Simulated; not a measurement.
# GaGe3: single points about a listed cell

How do energy, forces, pressure and gap of GaGe3 change under distortions that keep the symmetry? Each case is one self-consistent run.

Program: an electronic-structure code. Level of theory: DFT PBEsol, scalar-relativistic, plane waves, PAW. These are calculated values, not measurements.

**1. The structure to begin with**

The structure is cubic, space group Pm-3m (No. 221). Conventional cell: a = 4.278 Å, b = 4.278 Å, c = 4.278 Å, α = 90.00°, β = 90.00°, γ = 90.00°. Ga (site symmetry m-3m) is surrounded by 12 Ge at 3.03 Å. Around Ge (site symmetry 4/mmm) lie 4 Ga at 3.03 Å and 8 Ge at 3.03 Å.

Structure file:

```
Ga Ge
1.0
     4.27847    0.00000    0.00000
     0.00000    4.27847    0.00000
     0.00000    0.00000    4.27847
Ga Ge
1 3
Direct
  0.00000 0.00000 0.00000
  0.00000 0.50000 0.50000
  0.50000 0.00000 0.50000
  0.50000 0.50000 0.00000
```

The structure comes from the Materials Project (structure only).

**2. A change within the space group**

The change: strain xx, yy, zz, yz, xz, xy = -2.1, -2.1, -2.1, +0.0, +0.0, +0.0 %.

input.yaml

```yaml
crystal:
  lattice:
    - [4.1872063202, 0.0, 0.0]
    - [0.0, 4.1872063202, 0.0]
    - [0.0, 0.0, 4.1872063202]
  atoms:
    - { symbol: Ga, position: [0.0, 0.0, 0.0] }
    - { symbol: Ge, position: [0.0, 0.5, 0.5] }
    - { symbol: Ge, position: [0.5, 0.0, 0.5] }
    - { symbol: Ge, position: [0.5, 0.5, 0.0] }
basis:
  ecutwfc: 420
kpoints:
  mp_grid: { grid: [10, 10, 10] }
hamiltonian:
  xc: pbesol
scf:
  occupations: { method: gaussian, width: 0.1 }
output:
  forces: true
  stress: true
  eigenvalues: true
  populations: true
```

The run is started by

```console
> dft run input.yaml --threads 1 --pin off --max-ram 1331MiB --backend cpu --events-out ev --progress --plain --runs-dir out
```

The log of the run:

```text
Warning: RAYON_NUM_THREADS=1 ignored (pool sized by the plan → 1); use --threads N
Engine: dft, x86_64-unknown-linux-gnu
Pseudopotentials: kind: paw
Pseudopotential: Ga, paw, valence charge 13, recommended cutoff 420 eV (normal), Ga.paw
Pseudopotential: Ge, paw, valence charge 14, recommended cutoff 420 eV (normal), Ge.paw
Functional definition: PBEsol
  exchange = pbesol_x
  correlation = pbesol_c
Crystal: 4 atoms, lattice volume = 73.413 Å³
Basis set: ecut = 420 eV, 1365 PW (Γ), exchange–correlation on 60×60×60 points (8 copies of the dense FFT grid, shifted against one another)
Bands: 33, of which v1, the nominal top of the filled ones, is band 28 counted from 1 (27 counted from 0)
Symmetry: 48 space group operations
Space group: Pm-3m (ITA 221), of the structure as read, at distance tolerance 4.2e-5 Å
k-points: 56 of 1000
Non-local potential: Ga, projectors of the file, l = 0: 2, l = 1: 2, l = 2: 3, l = 3: 1
Non-local potential: Ge, projectors of the file, l = 0: 2, l = 1: 2, l = 2: 3, l = 3: 1
PAW form: soft (Blöchl's): semilocal exchange-correlation on the pseudo side does not see the compensation charge
PAW frozen core: Ga, regenerated for the run's functional, and the local potential with it (the file was generated under x = pbe(κ = 0.804, μ = 0.2195149727645171), c = pbe(β = 0.06672455060314922))
PAW frozen core: Ge, regenerated for the run's functional, and the local potential with it (the file was generated under x = pbe(κ = 0.804, μ = 0.2195149727645171), c = pbe(β = 0.06672455060314922))
PAW one-centre angular grid: Ga, 590 points (default); XC on 64 Gauss nodes
PAW one-centre angular grid: Ge, 590 points (default); XC on 64 Gauss nodes
Initial density: superposition of atomic densities (neutral atoms: chi_scale 0, normalization atom), corrected by the library's trained network
Initial wavefunctions: pseudopotential atomic-orbital guess
Functional: x = pbesol(κ = 0.804, μ = 0.12345679012345678), c = pbesol(β = 0.046)
SCF iter   1: F=—  HF=-16502.874654 eV  |F-HF|=—  |Δ(HF+E_count)|=         —  Δρ=1.86e-3  dr2=1.13e-3  ethr=1.77e-3  ⟨swp⟩=6.1  Hψ=6794  notcnv=0
preconditioner: auto → Kerker (q_TF=auto, 2.600 Å⁻¹)  [metal: Δε(μ)=0.026 eV  Ē_g=20.450 eV  σ=0.100 eV  W_gap=0.15  n_scr=26 (ndim 8)  ℏωp=32.1 eV  f_vac=0.000  D(μ)=1.60/eV (n_scr^D=6)]
SCF iter   2: F=—  HF=-16502.872481 eV  |F-HF|=—  |Δ(HF+E_count)|=   2.17e-3  Δρ=7.98e-4  dr2=2.74e-4  ethr=2.06e-6  ⟨swp⟩=2.0  Hψ=3694  notcnv=0
SCF iter   3: F=—  HF=-16502.872468 eV  |F-HF|=—  |Δ(HF+E_count)|=   1.27e-5  Δρ=3.81e-4  dr2=8.27e-5  ethr=4.98e-7  ⟨swp⟩=1.0  Hψ=1797  notcnv=0
SCF iter   4: F=—  HF=-16502.872473 eV  |F-HF|=—  |Δ(HF+E_count)|=   5.29e-6  Δρ=6.17e-5  dr2=4.60e-6  ethr=1.50e-7  ⟨swp⟩=2.1  Hψ=2459  notcnv=0
SCF iter   5: F=—  HF=-16502.872472 eV  |F-HF|=—  |Δ(HF+E_count)|=   1.47e-6  Δρ=4.40e-5  dr2=1.48e-6  ethr=8.37e-9  ⟨swp⟩=2.0  Hψ=2498  notcnv=0
SCF iter   6: F=—  HF=-16502.872472 eV  |F-HF|=—  |Δ(HF+E_count)|=   4.11e-7  Δρ=1.40e-5  dr2=2.10e-7  ethr=2.70e-9  ⟨swp⟩=2.3  Hψ=2449  notcnv=0
SCF iter   7: F=-16502.872471 eV  HF=-16502.872471 eV  |F-HF|=6.20e-9  |Δ(HF+E_count)|=   6.88e-8  Δρ=2.82e-6  dr2=9.07e-9  ethr=1.82e-10  ⟨swp⟩=6.2  Hψ=6707  notcnv=0
SCF 1 converged in 7 iterations: F = -16502.872471 eV  dr2 = 9.07e-9
SCF converged after 7 iterations
Free energy (F): -16502.872471 eV
Harris-Foulkes:  -16502.872471 eV  (|F-HF|=6.20e-9)
Internal energy: -16502.864553 eV  (E = F + TS)
E sigma→0 (E₀):  -16502.868512 eV
Entropy (-TS):   -0.007919 eV (-1.980 meV/atom)
Fermi energy:    11.131586 eV
--- Per-component energies (eV) ---
  E_band       = -359.671838
  E_kinetic    = 447.071348
  E_local      = -8087.506407  (includes V_loc(G=0)·N_el)
  E_nonlocal   = 1673.042555
  E_hartree    = 3592.514022
  E_xc         = -295.049094
  E_vxc        = -253.728054  (∫ρ·V_xc dr)
  E_paw        = -7871.686252  (= ΣΔE_a)
  E_vpaw       = -1323.578169  (= ΣTr[D̂ρ^β])
  E_aug_tail   = 0.000937  (compensation charges beyond the density's cutoff)
  E_ewald      = -5964.868449
  E_core_change = 3.616786  (= ΣΔE_core)
  E_smearing   = -0.007919  (= −TS)
  E_closure    = -0.000000  (closes the sum)
  Σ components = -16502.872471   (vs F -16502.872471, Δ=0.00e0)
--- Forces (eV/Å), atoms counted from 1 ---
  atom   1  Ga    -0.00000000     0.00000000     0.00000000
  atom   2  Ge     0.00000000     0.00000000    -0.00000000
  atom   3  Ge    -0.00000000    -0.00000000    -0.00000000
  atom   4  Ge     0.00000000     0.00000000    -0.00000000
  max |Σ_I F_I| component: 3.19e-29 eV/Å
--- Stress (GPa, compression-positive) ---
        0.084010       0.000000       0.000000
        0.000000       0.084010       0.000000
        0.000000       0.000000       0.084010
  P = ⅓ Tr σ = 0.0840 GPa (0.840 kbar)
--- Band table (eV; the first three rows and the last of 56) ---
  k-point 0: bands = ["-13.7159", "-13.7159", "-13.7159", "-13.7033", "-13.6666", "-13.6666", "-13.6285", "-13.6285", "-13.6285", "-13.6013", "-13.6013", "-13.5761", "-13.5585", "-13.5585", "-13.5585", "-3.7378", "-3.7378", "-3.7162", "-3.7162", "-3.7162", "-1.9547", "5.6000", "5.6000", "6.9944", "6.9944", "6.9944", "7.7554", "13.7907", "13.7907", "13.7907", "14.7344", "14.7344", "14.7344"]
  k-point 1: bands = ["-13.7153", "-13.7124", "-13.7124", "-13.7009", "-13.6663", "-13.6646", "-13.6290", "-13.6285", "-13.6285", "-13.6032", "-13.6012", "-13.5779", "-13.5624", "-13.5624", "-13.5585", "-3.7374", "-3.7361", "-3.7176", "-3.7176", "-3.7162", "-1.8707", "4.7578", "5.6412", "7.0864", "7.0869", "7.0869", "8.7012", "13.3540", "13.4638", "13.4638", "14.1716", "14.5614", "14.5614"]
  k-point 2: bands = ["-13.7138", "-13.7022", "-13.7022", "-13.6942", "-13.6654", "-13.6586", "-13.6305", "-13.6288", "-13.6288", "-13.6088", "-13.6011", "-13.5830", "-13.5735", "-13.5735", "-13.5585", "-3.7363", "-3.7318", "-3.7213", "-3.7213", "-3.7161", "-1.6190", "3.4669", "5.7560", "7.2633", "7.3627", "7.3627", "10.3825", "12.4742", "12.4742", "12.4985", "13.1464", "14.6769", "14.6769"]
  k-point 55: bands = ["-13.6800", "-13.6775", "-13.6775", "-13.6775", "-13.6733", "-13.6733", "-13.6733", "-13.6159", "-13.6159", "-13.6122", "-13.6122", "-13.6122", "-13.5717", "-13.5717", "-13.5717", "-3.7525", "-3.7525", "-3.7525", "-3.7003", "-3.7003", "3.2012", "3.2012", "3.2012", "5.3244", "5.6887", "5.7961", "5.7961", "5.7961", "18.1414", "18.1414", "18.1979", "18.1979", "18.1979"]
--- Löwdin populations: 4 sites ---
  site symbol       q [e]
     0     Ga     13.1413
     1     Ge     13.9087
     2     Ge     13.9087
     3     Ge     13.9087
  spilling = 0.002414 (of n_electrons = 55.000000)
```

It took 17 s on 1 thread of an x86-64 CPU, shared host; peak memory 0.42 GiB.

Site by site:

```
atom  Löwdin electrons
 Ga1             13.14
 Ge2             13.91
 Ge3             13.91
 Ge4             13.91
```

**3. A distortion that keeps the symmetry**

The change: strain xx, yy, zz, yz, xz, xy = -0.8, -0.8, -0.8, +0.0, +0.0, +0.0 %.

input.yaml: that of step 2 with these lines changed.

```diff
@@ -2,5 +2,5 @@
   lattice:
-    - [4.1872063202, 0.0, 0.0]
-    - [0.0, 4.1872063202, 0.0]
-    - [0.0, 0.0, 4.1872063202]
+    - [4.2428263782, 0.0, 0.0]
+    - [0.0, 4.2428263782, 0.0]
+    - [0.0, 0.0, 4.2428263782]
   atoms:
@@ -22,2 +22 @@
   eigenvalues: true
-  populations: true
```

The run is started by

```console
> dft run input.yaml --threads 1 --pin off --max-ram 1331MiB --backend cpu --events-out ev --progress --plain --runs-dir out
```

The log of the run:

```text
Warning: RAYON_NUM_THREADS=1 ignored (pool sized by the plan → 1); use --threads N
[... 7 set-up lines as earlier in the session ...]
Crystal: 4 atoms, lattice volume = 76.378 Å³
Basis set: ecut = 420 eV, 1503 PW (Γ), exchange–correlation on 60×60×60 points (8 copies of the dense FFT grid, shifted against one another)
Bands: 33, of which v1, the nominal top of the filled ones, is band 28 counted from 1 (27 counted from 0)
[... 2 set-up lines as earlier in the session ...]
k-points: 56 of 1000
[... 10 set-up lines as earlier in the session ...]
SCF iter   1: F=—  HF=-16502.851426 eV  |F-HF|=—  |Δ(HF+E_count)|=         —  Δρ=1.62e-3  dr2=1.06e-3  ethr=1.77e-3  ⟨swp⟩=6.2  Hψ=6772  notcnv=0
preconditioner: auto → Kerker (q_TF=auto, 2.583 Å⁻¹)  [metal: Δε(μ)=0.025 eV  Ē_g=20.317 eV  σ=0.100 eV  W_gap=0.14  n_scr=26 (ndim 8)  ℏωp=31.5 eV  f_vac=0.000  D(μ)=1.77/eV (n_scr^D=6)]
SCF iter   2: F=—  HF=-16502.849216 eV  |F-HF|=—  |Δ(HF+E_count)|=   2.21e-3  Δρ=7.07e-4  dr2=2.57e-4  ethr=1.93e-6  ⟨swp⟩=2.0  Hψ=3784  notcnv=0
SCF iter   3: F=—  HF=-16502.849190 eV  |F-HF|=—  |Δ(HF+E_count)|=   2.59e-5  Δρ=3.02e-4  dr2=6.58e-5  ethr=4.68e-7  ⟨swp⟩=1.2  Hψ=1899  notcnv=0
SCF iter   4: F=—  HF=-16502.849215 eV  |F-HF|=—  |Δ(HF+E_count)|=   2.53e-5  Δρ=5.14e-5  dr2=3.48e-6  ethr=1.20e-7  ⟨swp⟩=2.0  Hψ=2497  notcnv=0
SCF iter   5: F=—  HF=-16502.849215 eV  |F-HF|=—  |Δ(HF+E_count)|=   6.33e-7  Δρ=4.39e-5  dr2=9.93e-7  ethr=6.32e-9  ⟨swp⟩=2.0  Hψ=2500  notcnv=0
SCF iter   6: F=—  HF=-16502.849214 eV  |F-HF|=—  |Δ(HF+E_count)|=   7.49e-7  Δρ=1.97e-5  dr2=1.90e-7  ethr=1.81e-9  ⟨swp⟩=2.0  Hψ=3308  notcnv=0
SCF iter   7: F=-16502.849214 eV  HF=-16502.849214 eV  |F-HF|=6.55e-8  |Δ(HF+E_count)|=   8.94e-8  Δρ=1.09e-5  dr2=3.57e-8  ethr=1.82e-10  ⟨swp⟩=6.6  Hψ=7353  notcnv=0
SCF 1 converged in 7 iterations: F = -16502.849214 eV  dr2 = 3.57e-8
SCF converged after 7 iterations
Free energy (F): -16502.849214 eV
Harris-Foulkes:  -16502.849214 eV  (|F-HF|=6.55e-8)
Internal energy: -16502.840423 eV  (E = F + TS)
E sigma→0 (E₀):  -16502.844819 eV
Entropy (-TS):   -0.008791 eV (-2.198 meV/atom)
Fermi energy:    10.521170 eV
--- Per-component energies (eV) ---
  E_band       = -389.682583
  E_kinetic    = 444.895790
  E_local      = -8211.860222  (includes V_loc(G=0)·N_el)
  E_nonlocal   = 1672.382490
  E_hartree    = 3639.990185
  E_xc         = -293.882220
  E_vxc        = -252.177696  (∫ρ·V_xc dr)
  E_paw        = -7871.310311  (= ΣΔE_a)
  E_vpaw       = -1322.921357  (= ΣTr[D̂ρ^β])
  E_aug_tail   = 0.000876  (compensation charges beyond the density's cutoff)
  E_ewald      = -5886.673797
  E_core_change = 3.616786  (= ΣΔE_core)
  E_smearing   = -0.008791  (= −TS)
  E_closure    = -0.000000  (closes the sum)
  Σ components = -16502.849214   (vs F -16502.849214, Δ=0.00e0)
--- Forces (eV/Å), atoms counted from 1 ---
  atom   1  Ga    -0.00000000    -0.00000000    -0.00000000
  atom   2  Ge     0.00000000     0.00000000     0.00000000
  atom   3  Ge     0.00000000    -0.00000000     0.00000000
  atom   4  Ge     0.00000000    -0.00000000     0.00000000
  max |Σ_I F_I| component: 9.58e-29 eV/Å
--- Stress (GPa, compression-positive) ---
       -2.502247       0.000000       0.000000
        0.000000      -2.502247       0.000000
        0.000000       0.000000      -2.502247
  P = ⅓ Tr σ = -2.5022 GPa (-25.022 kbar)
--- Band table (eV; the first three rows and the last of 56) ---
  k-point 0: bands = ["-14.2842", "-14.2842", "-14.2842", "-14.2721", "-14.2409", "-14.2409", "-14.2076", "-14.2076", "-14.2076", "-14.1832", "-14.1832", "-14.1615", "-14.1452", "-14.1452", "-14.1452", "-4.2868", "-4.2868", "-4.2686", "-4.2686", "-4.2686", "-2.2143", "4.9521", "4.9521", "6.5881", "6.5881", "6.5881", "7.1443", "13.1243", "13.1243", "13.1243", "14.0582", "14.0582", "14.0582"]
  k-point 1: bands = ["-14.2837", "-14.2811", "-14.2811", "-14.2700", "-14.2406", "-14.2390", "-14.2081", "-14.2077", "-14.2077", "-14.1849", "-14.1831", "-14.1631", "-14.1486", "-14.1486", "-14.1452", "-4.2864", "-4.2853", "-4.2698", "-4.2698", "-4.2686", "-2.1330", "4.2218", "4.9899", "6.5224", "6.6774", "6.6774", "8.1250", "12.7091", "12.8193", "12.8193", "13.5183", "13.8919", "13.8919"]
  k-point 2: bands = ["-14.2824", "-14.2720", "-14.2720", "-14.2641", "-14.2398", "-14.2339", "-14.2094", "-14.2079", "-14.2079", "-14.1897", "-14.1830", "-14.1676", "-14.1584", "-14.1584", "-14.1452", "-4.2854", "-4.2814", "-4.2729", "-4.2729", "-4.2685", "-1.8895", "3.0115", "5.0947", "6.6460", "6.9435", "6.9435", "9.7449", "11.8794", "11.8794", "11.8934", "12.5360", "13.9950", "13.9950"]
  k-point 55: bands = ["-14.2522", "-14.2499", "-14.2499", "-14.2499", "-14.2472", "-14.2472", "-14.2472", "-14.1967", "-14.1967", "-14.1924", "-14.1924", "-14.1924", "-14.1572", "-14.1572", "-14.1572", "-4.2991", "-4.2991", "-4.2991", "-4.2545", "-4.2545", "2.6788", "2.6788", "2.6788", "4.9801", "5.1836", "5.4381", "5.4381", "5.4381", "17.2715", "17.2715", "17.3212", "17.3212", "17.3212"]
```

Wall time 14 s (1 thread of an x86-64 CPU, shared host); peak memory 0.43 GiB.

**4. A distortion that keeps the symmetry**

The change: strain xx, yy, zz, yz, xz, xy = -0.9, -0.9, -0.9, +0.0, +0.0, +0.0 %.

input.yaml: that of step 3 with these lines changed.

```diff
@@ -2,5 +2,5 @@
   lattice:
-    - [4.2428263782, 0.0, 0.0]
-    - [0.0, 4.2428263782, 0.0]
-    - [0.0, 0.0, 4.2428263782]
+    - [4.2402592986, 0.0, 0.0]
+    - [0.0, 4.2402592986, 0.0]
+    - [0.0, 0.0, 4.2402592986]
   atoms:
@@ -22 +22,2 @@
   eigenvalues: true
+  populations: true
```

The run is started by

```console
> dft run input.yaml --threads 1 --pin off --max-ram 1331MiB --backend cpu --events-out ev --progress --plain --runs-dir out
```

The log of the run:

```text
Warning: RAYON_NUM_THREADS=1 ignored (pool sized by the plan → 1); use --threads N
[... 7 set-up lines as earlier in the session ...]
Crystal: 4 atoms, lattice volume = 76.239 Å³
Basis set: ecut = 420 eV, 1503 PW (Γ), exchange–correlation on 60×60×60 points (8 copies of the dense FFT grid, shifted against one another)
Bands: 33, of which v1, the nominal top of the filled ones, is band 28 counted from 1 (27 counted from 0)
[... 2 set-up lines as earlier in the session ...]
k-points: 56 of 1000
[... 10 set-up lines as earlier in the session ...]
SCF iter   1: F=—  HF=-16502.853531 eV  |F-HF|=—  |Δ(HF+E_count)|=         —  Δρ=1.63e-3  dr2=1.06e-3  ethr=1.77e-3  ⟨swp⟩=6.1  Hψ=6764  notcnv=0
preconditioner: auto → Kerker (q_TF=auto, 2.584 Å⁻¹)  [metal: Δε(μ)=0.026 eV  Ē_g=20.323 eV  σ=0.100 eV  W_gap=0.14  n_scr=26 (ndim 8)  ℏωp=31.5 eV  f_vac=0.000  D(μ)=1.76/eV (n_scr^D=6)]
SCF iter   2: F=—  HF=-16502.851324 eV  |F-HF|=—  |Δ(HF+E_count)|=   2.21e-3  Δρ=7.10e-4  dr2=2.57e-4  ethr=1.93e-6  ⟨swp⟩=2.0  Hψ=3790  notcnv=0
SCF iter   3: F=—  HF=-16502.851299 eV  |F-HF|=—  |Δ(HF+E_count)|=   2.49e-5  Δρ=3.05e-4  dr2=6.64e-5  ethr=4.67e-7  ⟨swp⟩=1.1  Hψ=1812  notcnv=0
SCF iter   4: F=—  HF=-16502.851324 eV  |F-HF|=—  |Δ(HF+E_count)|=   2.55e-5  Δρ=5.19e-5  dr2=3.52e-6  ethr=1.21e-7  ⟨swp⟩=2.0  Hψ=2498  notcnv=0
SCF iter   5: F=—  HF=-16502.851324 eV  |F-HF|=—  |Δ(HF+E_count)|=   6.74e-7  Δρ=4.34e-5  dr2=9.93e-7  ethr=6.39e-9  ⟨swp⟩=2.0  Hψ=2501  notcnv=0
SCF iter   6: F=—  HF=-16502.851323 eV  |F-HF|=—  |Δ(HF+E_count)|=   7.22e-7  Δρ=1.93e-5  dr2=1.86e-7  ethr=1.81e-9  ⟨swp⟩=2.0  Hψ=3306  notcnv=0
SCF iter   7: F=-16502.851323 eV  HF=-16502.851323 eV  |F-HF|=5.99e-8  |Δ(HF+E_count)|=   8.83e-8  Δρ=1.05e-5  dr2=3.29e-8  ethr=1.82e-10  ⟨swp⟩=6.5  Hψ=7315  notcnv=0
SCF 1 converged in 7 iterations: F = -16502.851323 eV  dr2 = 3.29e-8
SCF converged after 7 iterations
Free energy (F): -16502.851323 eV
Harris-Foulkes:  -16502.851323 eV  (|F-HF|=5.99e-8)
Internal energy: -16502.842566 eV  (E = F + TS)
E sigma→0 (E₀):  -16502.846945 eV
Entropy (-TS):   -0.008756 eV (-2.189 meV/atom)
Fermi energy:    10.548709 eV
--- Per-component energies (eV) ---
  E_band       = -388.326174
  E_kinetic    = 444.992783
  E_local      = -8206.180360  (includes V_loc(G=0)·N_el)
  E_nonlocal   = 1672.411208
  E_hartree    = 3637.815537
  E_xc         = -293.934545
  E_vxc        = -252.247312  (∫ρ·V_xc dr)
  E_paw        = -7871.327208  (= ΣΔE_a)
  E_vpaw       = -1322.950731  (= ΣTr[D̂ρ^β])
  E_aug_tail   = 0.000859  (compensation charges beyond the density's cutoff)
  E_ewald      = -5890.237627
  E_core_change = 3.616786  (= ΣΔE_core)
  E_smearing   = -0.008756  (= −TS)
  E_closure    = 0.000000  (closes the sum)
  Σ components = -16502.851323   (vs F -16502.851323, Δ=0.00e0)
--- Forces (eV/Å), atoms counted from 1 ---
  atom   1  Ga    -0.00000000    -0.00000000    -0.00000000
  atom   2  Ge     0.00000000     0.00000000    -0.00000000
  atom   3  Ge    -0.00000000    -0.00000000    -0.00000000
  atom   4  Ge     0.00000000     0.00000000     0.00000000
  max |Σ_I F_I| component: 3.39e-29 eV/Å
--- Stress (GPa, compression-positive) ---
       -2.393555      -0.000000       0.000000
       -0.000000      -2.393555       0.000000
        0.000000       0.000000      -2.393555
  P = ⅓ Tr σ = -2.3936 GPa (-23.936 kbar)
--- Band table (eV; the first three rows and the last of 56) ---
  k-point 0: bands = ["-14.2585", "-14.2585", "-14.2585", "-14.2463", "-14.2149", "-14.2149", "-14.1814", "-14.1814", "-14.1814", "-14.1569", "-14.1569", "-14.1351", "-14.1187", "-14.1187", "-14.1187", "-4.2620", "-4.2620", "-4.2437", "-4.2437", "-4.2437", "-2.2026", "4.9813", "4.9813", "6.6064", "6.6064", "6.6064", "7.1719", "13.1544", "13.1544", "13.1544", "14.0887", "14.0887", "14.0887"]
  k-point 1: bands = ["-14.2580", "-14.2554", "-14.2554", "-14.2442", "-14.2146", "-14.2130", "-14.1819", "-14.1815", "-14.1815", "-14.1586", "-14.1568", "-14.1366", "-14.1221", "-14.1221", "-14.1187", "-4.2616", "-4.2604", "-4.2449", "-4.2449", "-4.2437", "-2.1212", "4.2463", "5.0194", "6.5478", "6.6958", "6.6958", "8.1509", "12.7382", "12.8484", "12.8484", "13.5477", "13.9221", "13.9221"]
  k-point 2: bands = ["-14.2566", "-14.2462", "-14.2462", "-14.2383", "-14.2138", "-14.2078", "-14.1833", "-14.1817", "-14.1817", "-14.1634", "-14.1567", "-14.1411", "-14.1320", "-14.1320", "-14.1187", "-4.2606", "-4.2566", "-4.2480", "-4.2480", "-4.2436", "-1.8773", "3.0322", "5.1246", "6.6739", "6.9623", "6.9623", "9.7736", "11.9062", "11.9062", "11.9207", "12.5634", "14.0258", "14.0258"]
  k-point 55: bands = ["-14.2263", "-14.2240", "-14.2240", "-14.2240", "-14.2212", "-14.2212", "-14.2212", "-14.1704", "-14.1704", "-14.1662", "-14.1662", "-14.1662", "-14.1307", "-14.1307", "-14.1307", "-4.2744", "-4.2744", "-4.2744", "-4.2295", "-4.2295", "2.7024", "2.7024", "2.7024", "4.9956", "5.2064", "5.4542", "5.4542", "5.4542", "17.3107", "17.3107", "17.3608", "17.3608", "17.3608"]
--- Löwdin populations: 4 sites ---
  site symbol       q [e]
     0     Ga     13.1403
     1     Ge     13.9114
     2     Ge     13.9114
     3     Ge     13.9114
  spilling = 0.002281 (of n_electrons = 55.000000)
```

Run time: 18 s. Hardware: 1 thread of an x86-64 CPU, shared host; peak memory 0.42 GiB.

Per atom:

```
atom  Löwdin electrons
 Ga1             13.14
 Ge2             13.91
 Ge3             13.91
 Ge4             13.91
```

**5. Results**

| step | case | energy (meV/atom) | pressure (GPa) | largest force (eV/Å) | gap on the mesh (eV) |
| --- | --- | --- | --- | --- | --- |
| 2 | a change within the space group | +0.0 | 0.1 | 0.00 | 0.00 |
| 3 | a distortion that keeps the symmetry | +5.9 | -2.5 | 0.00 | 0.00 |
| 4 | a distortion that keeps the symmetry | +5.4 | -2.4 | 0.00 | 0.00 |

Energies are counted from step 2, with the smearing taken to zero. A gap of 0.00 means none on the mesh at this level.

**Reading.** The distorted cells of the listed formula and level show no gap on the mesh.
